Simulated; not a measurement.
# Ca6P: what a guessed cell relaxes into

Aim: relax a trial structure of Ca6P and see where it ends.

Method: DFT PBE, scalar-relativistic, plane waves, PAW.

## Step 1: Starting point

It takes space group Fm-3m (No. 225, cubic). The conventional cell has a = 8.833 Å, b = 8.833 Å, c = 8.833 Å, α = 90.00°, β = 90.00°, γ = 90.00°. Ca (site symmetry mmm) is surrounded by 8 Ca at 3.12 Å and 2 P at 3.12 Å. P (site symmetry m-3m) has 12 Ca at 3.12 Å as nearest neighbours.

As a file:

```
Ca P
1.0
     0.00000    4.41652    4.41652
     4.41652    0.00000    4.41652
     4.41652    4.41652    0.00000
Ca P
6 1
Direct
  0.50000 0.50000 0.00000
  0.50000 0.00000 0.50000
  0.00000 0.00000 0.50000
  0.00000 0.50000 0.00000
  0.00000 0.50000 0.50000
  0.50000 0.00000 0.00000
  0.00000 0.00000 0.00000
```

The cell is invented: species swapped into a database cell of Zn6Mo (Fm-3m, No. 225), with Ca on the Zn sites and P on the Mo sites. Lengths come from tabulated atomic sizes and are only a guess.

## Step 2: Probe: one point on a coarse mesh

File input.yaml:

```yaml
crystal:
  lattice:
    - [0.0, 4.41652381, 4.41652381]
    - [4.41652381, 0.0, 4.41652381]
    - [4.41652381, 4.41652381, 0.0]
  atoms:
    - { symbol: Ca, position: [0.5, 0.5, 0.0] }
    - { symbol: Ca, position: [0.5, 0.0, 0.5] }
    - { symbol: Ca, position: [0.0, 0.0, 0.5] }
    - { symbol: Ca, position: [0.0, 0.5, 0.0] }
    - { symbol: Ca, position: [0.0, 0.5, 0.5] }
    - { symbol: Ca, position: [0.5, 0.0, 0.0] }
    - { symbol: P, position: [0.0, 0.0, 0.0] }
basis:
  ecutwfc: 420
kpoints:
  mp_grid: { grid: [4, 4, 4] }
hamiltonian:
  xc: pbe
scf:
  occupations: { method: gaussian, width: 0.1 }
  lower_state_search: "off"
output:
  forces: true
  stress: true
  eigenvalues: true
```

Command:

```
> dft run input.yaml --threads 1 --pin off --max-ram 2048MiB --backend cpu --events-out ev --progress --plain --runs-dir out
```

What it wrote, cut to the lines that bear on the results:

```text
Warning: RAYON_NUM_THREADS=1 ignored (pool sized by the plan → 1); use --threads N
[...]
Pseudopotentials: kind: paw
Pseudopotential: Ca, paw, valence charge 10, recommended cutoff 420 eV (normal), Ca.paw
Pseudopotential: P, paw, valence charge 5, recommended cutoff 420 eV (normal), P.paw
Functional definition: PBE
[...]
Crystal: 7 atoms, lattice volume = 172.295 Å³
Basis set: ecut = 420 eV, 3383 PW (Γ), exchange–correlation on 90×90×90 points (8 copies of the dense FFT grid, shifted against one another)
Bands: 40, of which v1, the nominal top of the filled ones, is band 33 counted from 1 (32 counted from 0)
Symmetry: 48 space group operations
Space group: Fm-3m (ITA 225), of the structure as read, at distance tolerance 5.6e-5 Å
[...]
Free energy (F): -11653.865896 eV
[...]
E sigma→0 (E₀):  -11653.835225 eV
Entropy (-TS):   -0.061342 eV (-8.763 meV/atom)
Fermi energy:    9.354680 eV
[...]
--- Forces (eV/Å), atoms counted from 1 ---
  atom   1  Ca     0.00000000    -0.00000000    -0.00000000
  atom   2  Ca     0.00000000    -0.00000000    -0.00000000
  atom   3  Ca     0.00000000    -0.00000000    -0.00000000
  atom   4  Ca     0.00000000    -0.00000000     0.00000000
  atom   5  Ca     0.00000000    -0.00000000     0.00000000
  atom   6  Ca     0.00000000    -0.00000000     0.00000000
  atom   7  P     -0.00000000     0.00000000    -0.00000000
[...]
--- Stress (GPa, compression-positive) ---
       13.211642       0.000000      -0.000000
        0.000000      13.211642       0.000000
       -0.000000      -0.000000      13.211642
  P = ⅓ Tr σ = 13.2116 GPa (132.116 kbar)
--- Band table (eV; the first three rows and the last of 8) ---
[...]
```

Wall time 7.3 s (1 thread of Intel Xeon Platinum 8488C (Sapphire Rapids), shared host); peak memory 0.45 GiB.

The probe gives pressure 13.2 GPa, largest force 0.00 eV/Å, gap on this mesh none (metal). A guess like this is first relaxed loosely on the coarse mesh.

(Part 1 of 3 ends here.)
